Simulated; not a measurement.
# RuO+ (doublet): wave-function methods side by side, def2-SVP

Aim: climb from Hartree-Fock through coupled cluster for RuO+ (doublet) at one geometry and basis, and see what each rung misses.

Program: an electronic-structure code, Gaussian basis. Level of theory: def2-SVP, core rule «outside noble gas», up to 5 orbitals frozen. These are calculated values, not measurements.

To be run: UHF; CCSD(T) on ROHF; CCSD(T) on UHF; CISD; CCSDT(Q) on ROHF; CCSDT(Q) on UHF.

11 further runs of the same task are left out: 3 for a known fault of the program, 4 that didn't finish, 4 set aside as unsound or not needed.

### 1 The system

The geometry is a PBE0/def2-TZVP stationary point (not a proven minimum) of the parent state, kept for this charge and spin. No spin-orbit coupling is included. Elements past krypton take def2 core potentials.

2 atoms, charge 1, spin multiplicity 2.

Atoms are counted from 1 here; the program's logs count them from 0.

Bond lengths: Ru1–O2 1.615 Å.

As a file:

```xyz
2
ORu
Ru    0.0000    0.0000    0.0000
O     0.0000    0.0000    1.6146
```

In the tables R marks a restricted open-shell determinant and U an unrestricted one; energies count from the table's Hartree-Fock row.

### 2 UHF

Contents of in.yaml:

```yaml
crystal:
  periodic: [false, false, false]
  atoms:
    - {symbol: Ru, position_ang: [0.000000, 0.000000, 0.000000]}
    - {symbol: O, position_ang: [0.000000, 0.000000, 1.614600]}
basis:
  gaussian: {orbitals: def2-SVP}
total_charge: 1
magnetization: {spin_polarized: true, initial_magnetization: 1}
hamiltonian: {xc: hf}
output: {orbitals: {seedname: orbitals}}
```

Run with:

```
$ dft run in.yaml --threads 1 --pin off --events-out ev --progress --plain --max-ram 2393MiB
```

Log, shortened:

```text
Functional definition: HF
  name "HF"
  cite "Fock, Z. Phys. 61, 126 (1930) doi:10.1007/BF01340294"
  parent pbe
[...]
462 factors; integrals over basis functions are off by at most 1.3e-3 eV
[...]
mean field -4585.75581584 eV, -168.5234178950 hartree, gradient 3.8e-6 eV, S^2 1.905598; 28 other end points of the search recorded, 0 dependent functions left out
reference -4585.75581584 eV, -168.5234178950 hartree; 12, 11 occupied and 33, 34 virtual orbitals, 462 factors
Total energy: -4585.75581584 eV, -168.5234178950 hartree
```

Wall time 7 s (1 thread of Arm Neoverse V2, shared host).

From the report: ⟨S²⟩ of the determinant 1.906 (pure doublet: 0.75). The determinant is far from a pure spin state, so its energy mixes those of several spin states (harmless only where they are near-degenerate, as at dissociation).

### 3 CCSD(T) on ROHF

Contents of in.yaml:

```yaml
crystal:
  periodic: [false, false, false]
  atoms:
    - {symbol: Ru, position_ang: [0.000000, 0.000000, 0.000000]}
    - {symbol: O, position_ang: [0.000000, 0.000000, 1.614600]}
basis:
  gaussian: {orbitals: def2-SVP}
total_charge: 1
magnetization: {spin_polarized: false, initial_magnetization: 1}
correlation: {method: ccsd_t, electrons: outside_noble_gas}
```

Same command.

Log, shortened:

```text
Functional definition: HF
  name "HF"
  cite "Fock, Z. Phys. 61, 126 (1930) doi:10.1007/BF01340294"
  parent pbe
[...]
462 factors; integrals over basis functions are off by at most 1.3e-3 eV
[...]
mean field -4584.53834551 eV, -168.4786766858 hartree, gradient 2.2e-6 eV, S^2 0.750000; 27 other end points of the search recorded, 0 dependent functions left out
[...]
determinant -4584.53834551 eV, -168.4786766858 hartree, with singles and doubles -4595.39970196 eV, -168.8778241732 hartree
determinant -4584.42306494 eV, -168.4744402031 hartree, with singles and doubles -4595.34767888 eV, -168.8759123602 hartree
determinant -4584.40860575 eV, -168.4739088377 hartree, with singles and doubles -4595.37187619 eV, -168.8768015949 hartree
determinant -4584.09974156 eV, -168.4625582881 hartree, with singles and doubles -4594.39343390 eV, -168.8408445040 hartree
[...]
determinant -4584.53834551 eV, -168.4786766858 hartree, with singles and doubles -4595.39871741 eV, -168.8777879916 hartree
determinant -4584.42306494 eV, -168.4744402031 hartree, with singles and doubles -4595.39420563 eV, -168.8776221870 hartree
determinant -4584.40860575 eV, -168.4739088377 hartree, with singles and doubles -4595.37706857 eV, -168.8769924115 hartree
[...]
unrestricted determinant -4585.75581584 eV, -168.5234178950 hartree, S^2 1.9056
5 core orbitals not correlated: weight in the atoms' cores, before any rotation towards them, 0.988 or more for the frozen orbitals, at most 0.009 for the correlated occupied ones
reference -4584.53834551 eV, -168.4786766858 hartree; 7, 6 occupied and 33, 34 virtual orbitals, 462 factors
second order -11.90016053 eV of doubles, -0.04748986 eV of singles
cycle   1  -10.86036583 eV  change    6.1e-6 eV  update   4.5e-6
perturbative correction -0.71018361 eV, -0.0260987663 hartree
Total energy: -4596.10889495 eV, -168.9038865348 hartree
```

Wall time 21 s (1 thread of Arm Neoverse V2, shared host).

From the report: correlation -11.5705 eV; T1 0.044; largest double amplitude 0.11.

### 4 CCSD(T) on UHF

in.yaml, as its differences from that of step 3:

```diff
@@ -8,3 +8,3 @@
 total_charge: 1
-magnetization: {spin_polarized: false, initial_magnetization: 1}
+magnetization: {spin_polarized: true, initial_magnetization: 1}
 correlation: {method: ccsd_t, electrons: outside_noble_gas}
```

The command is unchanged.

Log, shortened:

```text
Functional definition: HF
  name "HF"
  cite "Fock, Z. Phys. 61, 126 (1930) doi:10.1007/BF01340294"
  parent pbe
[...]
462 factors; integrals over basis functions are off by at most 1.3e-3 eV
[...]
mean field -4585.75581584 eV, -168.5234178950 hartree, gradient 3.2e-9 eV, S^2 1.905598; 92 other end points of the search recorded, 0 dependent functions left out
determinant -4585.75581584 eV, -168.5234178950 hartree, with singles and doubles -4595.13364181 eV, -168.8680466429 hartree
determinant -4585.75580139 eV, -168.5234173643 hartree, with singles and doubles -4595.12982978 eV, -168.8679065536 hartree
determinant -4585.70777553 eV, -168.5216524462 hartree, with singles and doubles -4595.14623603 eV, -168.8685094721 hartree
determinant -4585.57827100 eV, -168.5168932427 hartree, with singles and doubles -4595.29916602 eV, -168.8741295457 hartree
[...]
determinant -4585.20356531 eV, -168.5031230624 hartree, with singles and doubles -4595.18186439 eV, -168.8698187903 hartree
determinant -4585.09830881 eV, -168.4992549577 hartree, with singles and doubles -4595.45280556 eV, -168.8797756945 hartree
determinant -4584.74931999 eV, -168.4864298548 hartree, with singles and doubles -4595.40568491 eV, -168.8780440426 hartree
determinant -4584.67687442 eV, -168.4837675295 hartree, with singles and doubles -4595.43119173 eV, -168.8789814011 hartree
5 core orbitals not correlated: weight in the atoms' cores, before any rotation towards them, 0.988 or more for the frozen orbitals, at most 0.009 for the correlated occupied ones
reference -4584.67687442 eV, -168.4837675295 hartree; 7, 6 occupied and 33, 34 virtual orbitals, 462 factors
second order -11.81723266 eV of doubles, -0.00000000 eV of singles
cycle   1  -10.75432414 eV  change   -6.8e-6 eV  update   3.0e-6
perturbative correction -0.70548571 eV, -0.0259261217 hartree
Total energy: -4596.13668427 eV, -168.9049077737 hartree
```

Wall time 71 s (1 thread of Arm Neoverse V2, shared host).

From the report: ⟨S²⟩ of the determinant 0.779 (pure doublet: 0.75); correlation -11.4598 eV; T1 0.040; largest double amplitude 0.11.

### 5 CISD

Contents of in.yaml:

```yaml
crystal:
  periodic: [false, false, false]
  atoms:
    - {symbol: Ru, position_ang: [0.000000, 0.000000, 0.000000]}
    - {symbol: O, position_ang: [0.000000, 0.000000, 1.614600]}
basis:
  gaussian: {orbitals: def2-SVP}
total_charge: 1
magnetization: {spin_polarized: false, initial_magnetization: 1}
correlation: {active_space: {ras: {orbitals: [6, 1, 33], electrons: 13, max_holes: 2, max_particles: 2}, fixed_orbitals: true}}
```

Same command.

Log, shortened:

```text
Functional definition: HF
  name "HF"
  cite "Fock, Z. Phys. 61, 126 (1930) doi:10.1007/BF01340294"
  parent pbe
[...]
462 factors; integrals over basis functions are off by at most 1.3e-3 eV
[...]
mean field -4584.53834551 eV, -168.4786766858 hartree, gradient 2.2e-6 eV, S^2 0.750000; 21 other end points of the search recorded, 0 dependent functions left out
reference -4584.53834551 eV, -168.4786766858 hartree; 12, 11 occupied and 33, 34 virtual orbitals, 462 factors
state -4594.35387730 eV, -168.8393908257 hartree
Total energy: -4594.35387730 eV, -168.8393908257 hartree
```

Wall time 7 s (1 thread of Arm Neoverse V2, shared host).

From the report: 25,877 determinants.

### 6 CCSDT(Q) on ROHF

in.yaml, as its differences from that of step 5:

```diff
@@ -9,2 +9,2 @@
 magnetization: {spin_polarized: false, initial_magnetization: 1}
-correlation: {active_space: {ras: {orbitals: [6, 1, 33], electrons: 13, max_holes: 2, max_particles: 2}, fixed_orbitals: true}}
+correlation: {method: ccsdt_q, electrons: outside_noble_gas}
```

Launched as before.

Log, shortened:

```text
Functional definition: HF
  name "HF"
  cite "Fock, Z. Phys. 61, 126 (1930) doi:10.1007/BF01340294"
  parent pbe
[...]
786 factors; integrals over basis functions are off by at most 9.6e-8 eV
[...]
mean field -4584.53847817 eV, -168.4786815610 hartree, gradient 2.2e-6 eV, S^2 0.750000; 27 other end points of the search recorded, 0 dependent functions left out
[...]
determinant -4584.53847817 eV, -168.4786815610 hartree, with singles and doubles -4595.39982017 eV, -168.8778285174 hartree
determinant -4584.42318925 eV, -168.4744447712 hartree, with singles and doubles -4595.34779968 eV, -168.8759167996 hartree
determinant -4584.40873446 eV, -168.4739135674 hartree, with singles and doubles -4595.37200076 eV, -168.8768061727 hartree
determinant -4584.09984160 eV, -168.4625619644 hartree, with singles and doubles -4594.39354120 eV, -168.8408484473 hartree
[...]
determinant -4584.53847817 eV, -168.4786815610 hartree, with singles and doubles -4595.39883630 eV, -168.8777923609 hartree
determinant -4584.42318925 eV, -168.4744447712 hartree, with singles and doubles -4595.39432365 eV, -168.8776265241 hartree
determinant -4584.40873446 eV, -168.4739135674 hartree, with singles and doubles -4595.37719387 eV, -168.8769970161 hartree
[...]
unrestricted determinant -4585.75592420 eV, -168.5234218772 hartree, S^2 1.9056
5 core orbitals not correlated: weight in the atoms' cores, before any rotation towards them, 0.988 or more for the frozen orbitals, at most 0.009 for the correlated occupied ones
reference -4584.53847817 eV, -168.4786815610 hartree; 7, 6 occupied and 33, 34 virtual orbitals, 786 factors
second order -11.90016592 eV of doubles, -0.04748969 eV of singles
cycle   1  -9.33756949 eV  change     2.6e0 eV  update   3.0e-1
[...]
cycle  43  -11.62051524 eV  change    9.8e-7 eV  update   1.3e-6
perturbative correction -0.06701873 eV, -0.0024628927 hartree
Total energy: -4596.22601213 eV, -168.9081905120 hartree
```

Run time: 88 s. Hardware: 1 thread of Arm Neoverse V2, shared host; peak memory 0.66 GiB.

From the report: correlation -11.6875 eV; T1 0.039; largest double amplitude 0.13.

### 7 CCSDT(Q) on UHF

in.yaml, as its differences from that of step 6:

```diff
@@ -8,3 +8,3 @@
 total_charge: 1
-magnetization: {spin_polarized: false, initial_magnetization: 1}
+magnetization: {spin_polarized: true, initial_magnetization: 1}
 correlation: {method: ccsdt_q, electrons: outside_noble_gas}
```

Same command.

Log, shortened:

```text
Functional definition: HF
  name "HF"
  cite "Fock, Z. Phys. 61, 126 (1930) doi:10.1007/BF01340294"
  parent pbe
[...]
786 factors; integrals over basis functions are off by at most 9.6e-8 eV
[...]
mean field -4585.75592420 eV, -168.5234218772 hartree, gradient 2.8e-9 eV, S^2 1.905592; 88 other end points of the search recorded, 0 dependent functions left out
determinant -4585.75592420 eV, -168.5234218772 hartree, with singles and doubles -4595.13375890 eV, -168.8680509459 hartree
determinant -4585.75590972 eV, -168.5234213452 hartree, with singles and doubles -4595.12994253 eV, -168.8679106972 hartree
determinant -4585.70788449 eV, -168.5216564506 hartree, with singles and doubles -4595.14634751 eV, -168.8685135689 hartree
determinant -4585.53223294 eV, -168.5152013753 hartree, with singles and doubles -4595.17830860 eV, -168.8696881174 hartree
[...]
determinant -4585.09843298 eV, -168.4992595207 hartree, with singles and doubles -4595.45292763 eV, -168.8797801804 hartree
determinant -4584.74944684 eV, -168.4864345165 hartree, with singles and doubles -4595.40580831 eV, -168.8780485774 hartree
determinant -4584.67700680 eV, -168.4837723941 hartree, with singles and doubles -4595.43131071 eV, -168.8789857734 hartree
5 core orbitals not correlated: weight in the atoms' cores, before any rotation towards them, 0.988 or more for the frozen orbitals, at most 0.009 for the correlated occupied ones
reference -4584.67700680 eV, -168.4837723941 hartree; 7, 6 occupied and 33, 34 virtual orbitals, 786 factors
second order -11.81723369 eV of doubles, -0.00000000 eV of singles
cycle   1  -9.29037689 eV  change     2.5e0 eV  update   3.0e-1
[...]
cycle  48  -11.50774988 eV  change   -2.0e-7 eV  update   1.2e-6
perturbative correction -0.11138000 eV, -0.0040931394 hartree
Total energy: -4596.29613667 eV, -168.9107675413 hartree
```

It took 2.5 min on 1 thread of Arm Neoverse V2, shared host; peak memory 0.52 GiB.

From the report: ⟨S²⟩ of the determinant 0.779 (pure doublet: 0.75); correlation -11.6191 eV; T1 0.036; largest double amplitude 0.13.

### 8 The ladder

No level here is safe as a reference; RCCSDT(Q) serves as a yardstick only. Rows without a time come out of other runs: HF, MP2 and CCSD of CCSD(T), CCSDT of CCSDT(Q).

Differences are taken before rounding.

| method | energy from the lowest RHF (kcal/mol) | from RCCSDT(Q) (kcal/mol) | time |
| --- | --- | --- | --- |
| RHF | 0.00 | +269.52 |  |
| RMP2 | -275.52 | -6.00 |  |
| UMP2 | -275.71 | -6.18 |  |
| RCCSD | -250.45 | +19.08 |  |
| UCCSD | -251.20 | +18.33 |  |
| RCCSD(T) | -266.82 | +2.70 | 21 s |
| UCCSD(T) | -267.46 | +2.06 | 71 s |
| RCCSDT | -267.98 | +1.55 |  |
| UCCSDT | -268.57 | +0.95 |  |
| RCCSDT(Q) | -269.52 | 0 | 88 s |
| UCCSDT(Q) | -271.14 | -1.62 | 2.5 min |

Not comparable, so not listed: CISD (they don't share determinant, frozen orbitals or solution with the rows shown, or repeat one).

Left out of the table: UHF (another determinant or state than the rows shown).

### 9 What came out

| quantity | value |
| --- | --- |
| RCCSDT(Q) below the RHF energy | -11.6877 eV |
| RMP2 from RCCSDT(Q) | -6.00 kcal/mol |
| UMP2 from RCCSDT(Q) | -6.18 kcal/mol |
| RCCSD from RCCSDT(Q) | +19.08 kcal/mol |
| RCCSD(T) from RCCSDT(Q) | +2.70 kcal/mol |
| UCCSD(T) from RCCSDT(Q) | +2.06 kcal/mol |
| UCCSDT(Q) from RCCSDT(Q) | -1.62 kcal/mol |
| T1 diagnostic | 0.044 |

In words: RCCSD(T) misses by +2.70 kcal/mol, 1.0 % of the correlation energy. CCSD(T) misses by +2.70 kcal/mol on the restricted determinant and by +2.06 kcal/mol on the unrestricted one; the two need not hold the same state or core. Coupled cluster took another determinant than the lowest Hartree-Fock one. Warnings: spin contamination; coupled cluster took another determinant than the lowest.
